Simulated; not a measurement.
**InH3 (singlet): one geometry, many settings**

What do other methods and options give for InH3 (singlet) at this geometry, and how long do they take?

Program: an electronic-structure code, Gaussian basis. Level of theory: the settings change from run to run. These are calculated values, not measurements.

21 further runs of the same task are left out: 7 for a known fault of the program, 6 that didn't finish, 8 set aside as unsound or not needed.

### Step 1. The system

The geometry is a PBE0/def2-TZVP stationary point (not a proven minimum) of the parent state, kept for this charge and spin. No spin-orbit coupling is included. Elements past krypton take def2 core potentials.

4 atoms, charge 0, spin multiplicity 1.

Atoms are counted from 1 here; the program's logs count them from 0.

Bond lengths: In1–H2 1.760 Å, H3–H4 0.769 Å.

### Step 2. HF/def2-SVP

File in.yaml:

```yaml
crystal:
  periodic: [false, false, false]
  atoms:
    - {symbol: In, position_ang: [0.000000, 0.017034, -0.038458]}
    - {symbol: H, position_ang: [0.000000, -1.726316, -0.276632]}
    - {symbol: H, position_ang: [0.384545, -0.107040, 2.328746]}
    - {symbol: H, position_ang: [-0.384545, -0.107040, 2.328746]}
basis:
  gaussian: {orbitals: def2-SVP}
magnetization: {spin_polarized: true, initial_magnetization: 0}
hamiltonian: {xc: hf}
accuracy: high
scf: {lower_state_search: light}
output: {orbitals: {seedname: orbitals}}
```

Run with:

```bash
$ dft run in.yaml --threads 1 --pin off --events-out ev --progress --plain --max-ram 2393MiB
```

Standard output:

```text
Functional definition: HF
  name "HF"
  cite "Fock, Z. Phys. 61, 126 (1930) doi:10.1007/BF01340294"
  parent pbe
  exchange = exact_x
  correlation = 0
966 factors; integrals over basis functions are off by at most 2.1e-9 eV
mean field evaluation 1: about -5193.7433 eV, gradient 6.0e0 eV
mean field evaluation 2: about -5193.7498 eV, gradient 6.0e0 eV
mean field evaluation 4: about -5194.1888 eV, gradient 3.1e-1 eV
mean field evaluation 8: about -5194.1903 eV, gradient 6.3e-4 eV
mean field evaluation 16: about -5194.1933 eV, gradient 3.2e-1 eV
mean field evaluation 32: about -5194.1903 eV, gradient 1.6e-5 eV
mean field evaluation 64: about -5194.1922 eV, gradient 1.1e-1 eV
mean field evaluation 96: about -5194.1903 eV, gradient 2.2e-3 eV
mean field -5194.19593802 eV, -190.8831799697 hartree, gradient 3.0e-8 eV, S^2 0.114361; 3 other end points of the search recorded, 0 dependent functions left out
reference -5194.19593802 eV, -190.8831799697 hartree; 12, 12 occupied and 29, 29 virtual orbitals, 966 factors
Total energy: -5194.19593802 eV, -190.8831799697 hartree
```

It took 0.96 s on 1 thread of Arm Neoverse V2, shared host.

From the report: ⟨S²⟩ of the determinant 0.114 (pure singlet: 0.00).

### Step 3. CCSD(T) on UHF/def2-SVP

in.yaml, as its differences from that of step 2:

```diff
@@ -10,5 +10,3 @@
 magnetization: {spin_polarized: true, initial_magnetization: 0}
-hamiltonian: {xc: hf}
-accuracy: high
-scf: {lower_state_search: light}
-output: {orbitals: {seedname: orbitals}}
+correlation: {method: ccsd_t, electrons: outside_noble_gas}
+scf: {lower_state_search: off}
```

The command is unchanged.

Standard output:

```text
Functional definition: HF
  name "HF"
  cite "Fock, Z. Phys. 61, 126 (1930) doi:10.1007/BF01340294"
  parent pbe
  exchange = exact_x
  correlation = 0
these checks for a lower state are left out or cut short: stability, starts, cluster_reference, orbital_swaps, neighbouring_geometries, increment
494 factors; integrals over basis functions are off by at most 5.5e-4 eV
mean field evaluation 1: about -5193.7455 eV, gradient 6.0e0 eV
mean field evaluation 2: about -5193.7500 eV, gradient 6.0e0 eV
mean field evaluation 4: about -5194.1886 eV, gradient 3.1e-1 eV
mean field evaluation 8: about -5194.1902 eV, gradient 4.8e-4 eV
mean field -5194.19021344 eV, -190.8829695953 hartree, gradient 2.4e-6 eV, S^2 0.000000; 0 other end points of the search recorded, 0 dependent functions left out
9 core orbitals not correlated: weight in the atoms' cores, before any rotation towards them, 0.996 or more for the frozen orbitals, at most 0.002 for the correlated occupied ones
reference -5194.19021344 eV, -190.8829695953 hartree; 3, 3 occupied and 29, 29 virtual orbitals, 494 factors
second order -2.01625526 eV of doubles, -0.00000000 eV of singles
cycle   1  -2.49254658 eV  change   -4.8e-1 eV  update   6.4e-2
cycle   2  -2.71597324 eV  change   -2.2e-1 eV  update   2.7e-2
cycle   3  -2.72086736 eV  change   -4.9e-3 eV  update   6.4e-3
cycle   4  -2.72169513 eV  change   -8.3e-4 eV  update   1.5e-3
cycle   5  -2.72108637 eV  change    6.1e-4 eV  update   5.7e-4
cycle   6  -2.72086337 eV  change    2.2e-4 eV  update   2.2e-4
cycle   7  -2.72099405 eV  change   -1.3e-4 eV  update   7.8e-5
cycle   8  -2.72100500 eV  change   -1.1e-5 eV  update   2.8e-5
cycle   9  -2.72098880 eV  change    1.6e-5 eV  update   1.0e-5
cycle  10  -2.72099368 eV  change   -4.9e-6 eV  update   4.1e-6
perturbative correction -0.02850441 eV, -0.0010475176 hartree
Total energy: -5196.93971152 eV, -190.9840117863 hartree
Checks for a lower state left out: stability, starts, cluster_reference, orbital_swaps, neighbouring_geometries, increment
```

It took 0.45 s on 1 thread of Arm Neoverse V2, shared host.

From the report: ⟨S²⟩ of the determinant 0.000 (pure singlet: 0.00); correlation -2.7495 eV; T1 0.011; largest double amplitude 0.09.

### Step 4. BCCD(T)/def2-SVP

in.yaml, as its differences from that of step 3:

```diff
@@ -10,3 +10,4 @@
 magnetization: {spin_polarized: true, initial_magnetization: 0}
-correlation: {method: ccsd_t, electrons: outside_noble_gas}
+hamiltonian: {xc: {name: PBE0}}
+correlation: {method: bccd_t, electrons: outside_noble_gas}
 scf: {lower_state_search: off}
```

Same command.

Standard output:

```text
Functional definition: PBE0
  name "PBE0"
  cite "Adamo & Barone, J. Chem. Phys. 110, 6158 (1999) doi:10.1063/1.478522"
  cite "Perdew, Burke & Ernzerhof, Phys. Rev. Lett. 77, 3865 (1996) doi:10.1103/PhysRevLett.77.3865"
  parent pbe
  parameter a = 0.25
  parameter kappa = 0.804
  parameter beta = 0.06672455060314922
  exchange = (1 - a)*pbe_x(kappa = kappa, mu = beta*pi^2/3) + a*exact_x
  correlation = pbe_c(beta = beta)
these checks for a lower state are left out or cut short: stability, starts, cluster_reference, orbital_swaps, neighbouring_geometries, increment
494 factors; integrals over basis functions are off by at most 5.5e-4 eV
mean field evaluation 1: about -5220.2260 eV, gradient 7.0e0 eV
mean field evaluation 2: about -5220.2675 eV, gradient 6.9e0 eV
mean field evaluation 4: about -5220.7263 eV, gradient 4.5e-1 eV
mean field evaluation 8: about -5220.7286 eV, gradient 2.0e-2 eV
mean field evaluation 16: about -5220.7286 eV, gradient 7.8e-6 eV
mean field -5220.72863782 eV, -191.8582387028 hartree, gradient 7.8e-6 eV, S^2 0.000000; 0 other end points of the search recorded, 0 dependent functions left out
9 core orbitals not correlated: weight in the atoms' cores, before any rotation towards them, 0.996 or more for the frozen orbitals, at most 0.002 for the correlated occupied ones
reference -5193.93947878 eV, -190.8737552667 hartree; 3, 3 occupied and 29, 29 virtual orbitals, 494 factors
second order -2.07165716 eV of doubles, -0.10725272 eV of singles
cycle   1  -2.64535900 eV  change   -4.7e-1 eV  update   6.2e-2
cycle   2  -2.85263797 eV  change   -2.1e-1 eV  update   2.5e-2
cycle   3  -2.85793926 eV  change   -5.3e-3 eV  update   6.2e-3
cycle   4  -2.85852514 eV  change   -5.9e-4 eV  update   1.7e-3
cycle   5  -2.85807333 eV  change    4.5e-4 eV  update   6.5e-4
cycle   6  -2.85790062 eV  change    1.7e-4 eV  update   2.1e-4
cycle   7  -2.85797265 eV  change   -7.2e-5 eV  update   6.6e-5
cycle   8  -2.85798743 eV  change   -1.5e-5 eV  update   2.0e-5
cycle   9  -2.85798024 eV  change    7.2e-6 eV  update   4.8e-6
perturbative correction -0.02909605 eV, -0.0010692603 hartree
Total energy: -5196.82655508 eV, -190.9798533635 hartree
Checks for a lower state left out: stability, starts, cluster_reference, orbital_swaps, neighbouring_geometries, increment
```

It took 1 s on 1 thread of Arm Neoverse V2, shared host.

From the report: ⟨S²⟩ of the determinant 0.000 (pure singlet: 0.00); correlation -2.8871 eV; largest double amplitude 0.08.

### Step 5. CCSD on UHF/def2-SVP

in.yaml, as its differences from that of step 4:

```diff
@@ -8,6 +8,5 @@
 basis:
-  gaussian: {orbitals: def2-SVP}
+  gaussian: {orbitals: def2-SVP, point_charges: [{charge: 1.00, position_ang: [4.335, -0.574, -0.925]}]}
 magnetization: {spin_polarized: true, initial_magnetization: 0}
-hamiltonian: {xc: {name: PBE0}}
-correlation: {method: bccd_t, electrons: outside_noble_gas}
-scf: {lower_state_search: off}
+correlation: {method: ccsd, electrons: all}
+scf: {lower_state_search: light}
```

Same command.

Standard output:

```text
Functional definition: HF
  name "HF"
  cite "Fock, Z. Phys. 61, 126 (1930) doi:10.1007/BF01340294"
  parent pbe
  exchange = exact_x
  correlation = 0
494 factors; integrals over basis functions are off by at most 5.5e-4 eV
mean field evaluation 1: about -5193.7363 eV, gradient 6.2e0 eV
mean field evaluation 2: about -5193.7410 eV, gradient 6.2e0 eV
mean field evaluation 4: about -5194.2017 eV, gradient 3.4e-1 eV
mean field evaluation 8: about -5194.2039 eV, gradient 1.3e-3 eV
mean field evaluation 16: about -5194.2431 eV, gradient 1.8e-2 eV
mean field evaluation 32: about -5194.2039 eV, gradient 4.8e-4 eV
mean field evaluation 64: about -5192.9797 eV, gradient 6.9e-1 eV
mean field evaluation 96: about -5191.8638 eV, gradient 5.6e0 eV
mean field evaluation 128: about -5191.3392 eV, gradient 2.2e-4 eV
mean field evaluation 160: about -5192.9900 eV, gradient 3.1e-3 eV
mean field evaluation 192: about -5192.9924 eV, gradient 1.4e-1 eV
mean field -5194.24313503 eV, -190.8849144279 hartree, gradient 7.8e-6 eV, S^2 0.288241; 6 other end points of the search recorded, 0 dependent functions left out
determinant -5194.24313503 eV, -190.8849144279 hartree, with singles and doubles -5198.13429942 eV, -191.0279120819 hartree
determinant -5192.98995747 eV, -190.8388610020 hartree, with singles and doubles -5196.59755666 eV, -190.9714378269 hartree
determinant -5191.33921164 eV, -190.7781972115 hartree, with singles and doubles -5194.98368756 eV, -190.9121292314 hartree
determinant -5194.20393814 eV, -190.8834739689 hartree, with singles and doubles -5198.15663269 eV, -191.0287328141 hartree
determinant -5194.24313503 eV, -190.8849144279 hartree, with singles and doubles -5198.12970907 eV, -191.0277433894 hartree
determinant -5194.20393814 eV, -190.8834739689 hartree, with singles and doubles -5198.13604473 eV, -191.0279762207 hartree
mean field evaluation 224: about -5194.1996 eV, gradient 4.7e-2 eV
reference -5194.20393814 eV, -190.8834739689 hartree; 12, 12 occupied and 29, 29 virtual orbitals, 494 factors
second order -3.20556825 eV of doubles, -0.00000000 eV of singles
cycle   1  -3.93210636 eV  change    2.2e-7 eV  update   5.2e-6
Total energy: -5198.13604451 eV, -191.0279762125 hartree
```

It took 6 s on 1 thread of Arm Neoverse V2, shared host.

From the report: ⟨S²⟩ of the determinant 0.000 (pure singlet: 0.00); correlation -3.9321 eV; T1 0.008; largest double amplitude 0.09.

### Step 6. BCCD(T) on UHF/def2-SVP

File in.yaml:

```yaml
crystal:
  periodic: [false, false, false]
  atoms:
    - {symbol: In, position_ang: [0.000000, 0.017034, -0.038458]}
    - {symbol: H, position_ang: [0.000000, -1.726316, -0.276632]}
    - {symbol: H, position_ang: [0.384545, -0.107040, 2.328746]}
    - {symbol: H, position_ang: [-0.384545, -0.107040, 2.328746]}
basis:
  gaussian: {orbitals: def2-SVP}
magnetization: {spin_polarized: true, initial_magnetization: 0}
correlation: {method: bccd_t, electrons: all}
scf: {omitted_lower_state_checks: [cluster_reference]}
output: {forces: true}
```

Launched as before.

Standard output:

```text
Functional definition: HF
  name "HF"
  cite "Fock, Z. Phys. 61, 126 (1930) doi:10.1007/BF01340294"
  parent pbe
  exchange = exact_x
  correlation = 0
these checks for a lower state are left out or cut short: cluster_reference
494 factors; integrals over basis functions are off by at most 5.5e-4 eV
mean field evaluation 1: about -5193.7455 eV, gradient 6.0e0 eV
mean field evaluation 2: about -5193.7500 eV, gradient 6.0e0 eV
mean field evaluation 4: about -5194.1886 eV, gradient 3.1e-1 eV
mean field evaluation 8: about -5194.1902 eV, gradient 4.8e-4 eV
mean field evaluation 16: about -5194.1958 eV, gradient 2.3e-2 eV
mean field evaluation 32: about -5194.1798 eV, gradient 2.7e-1 eV
mean field -5194.19588205 eV, -190.8831779131 hartree, gradient 2.4e-6 eV, S^2 0.114360; 6 other end points of the search recorded, 0 dependent functions left out
reference -5194.19588205 eV, -190.8831779131 hartree; 12, 12 occupied and 29, 29 virtual orbitals, 494 factors
second order -3.13667066 eV of doubles, -0.00000000 eV of singles
cycle   1  -3.59427005 eV  change   -4.6e-1 eV  update   7.3e-2
cycle   2  -3.83024451 eV  change   -2.4e-1 eV  update   3.8e-2
cycle   3  -3.88486667 eV  change   -5.5e-2 eV  update   2.6e-2
cycle   4  -3.90955632 eV  change   -2.5e-2 eV  update   2.0e-2
cycle   5  -3.90865543 eV  change    9.0e-4 eV  update   1.1e-2
cycle   6  -3.90891678 eV  change   -2.6e-4 eV  update   4.2e-3
cycle   7  -3.90987891 eV  change   -9.6e-4 eV  update   1.3e-3
cycle   8  -3.90914995 eV  change    7.3e-4 eV  update   5.0e-4
cycle   9  -3.90921555 eV  change   -6.6e-5 eV  update   1.7e-4
cycle  10  -3.90915704 eV  change    5.9e-5 eV  update   5.1e-5
cycle  11  -3.90917320 eV  change   -1.6e-5 eV  update   1.9e-5
cycle  12  -3.90917613 eV  change   -2.9e-6 eV  update   8.5e-6
cycle  13  -3.90917290 eV  change    3.2e-6 eV  update   3.3e-6
cycle  14  -3.90917306 eV  change   -1.6e-7 eV  update   1.2e-6
cycle  15  -3.90917280 eV  change    2.7e-7 eV  update   4.8e-7
cycle  16  -3.90917290 eV  change   -1.0e-7 eV  update   2.6e-7
cycle  17  -3.90917293 eV  change   -3.8e-8 eV  update   1.8e-7
perturbative correction -0.09948648 eV, -0.0036560608 hartree
the calculation of the forces begins
Total energy: -5198.20454147 eV, -191.0304934294 hartree
Atom 0 at     0.000000     0.017034    -0.038458 Å, force     0.000000     1.125328    -1.077657 eV/Å
Atom 1 at     0.000000    -1.726316    -0.276632 Å, force    -0.000000    -0.862610     0.174613 eV/Å
Atom 2 at     0.384545    -0.107040     2.328746 Å, force    -0.416490    -0.131359     0.451522 eV/Å
Atom 3 at    -0.384545    -0.107040     2.328746 Å, force     0.416490    -0.131359     0.451522 eV/Å
Dipole moment:    -0.000000    -0.033536     0.298023 e Å
Checks for a lower state left out: cluster_reference
```

Wall time 11 s (1 thread of Arm Neoverse V2, shared host); peak memory 0.26 GiB.

From the report: ⟨S²⟩ of the determinant 0.114 (pure singlet: 0.00); correlation -4.0087 eV; largest double amplitude 0.08.

### Step 7. The runs in one table

Where basis and cores are those of an earlier FCI/def2-SVP run (-5196.9492 eV), and the state is the same kind, the miss against it is given.

```csv
level,correlated,functions,energy (eV),from FCI (meV),time
HF/def2-SVP,,41,-5194.1959,2753.3,0.96 s
CCSD(T) on UHF/def2-SVP,outside noble gas,41,-5196.9397,9.5,0.45 s
BCCD(T)/def2-SVP (on PBE0 orbitals),outside noble gas,41,-5196.8266,122.7,1 s
CCSD on UHF/def2-SVP (beside a point charge),all,41,-5198.1360,,6 s
BCCD(T) on UHF/def2-SVP,all,41,-5198.2045,,11 s
```

### Step 8. Results

| quantity | value |
| --- | --- |
| runs | 5 |
| quickest | CCSD(T) on UHF/def2-SVP, 0.45 s |
| slowest | BCCD(T) on UHF/def2-SVP, 11 s |

In words: Total energies in different bases, with other cores or another treatment of relativity can't be set against each other. BCCD(T) on UHF/def2-SVP took 25 times as long as CCSD(T) on UHF/def2-SVP; the jobs differ in more than the method. Among the correlated runs with a miss given, it spans +10 to +123 meV. Hartree-Fock, CASSCF and CASCI lack dynamic correlation by design. Cores frozen from Kohn-Sham orbitals shift the total energy.
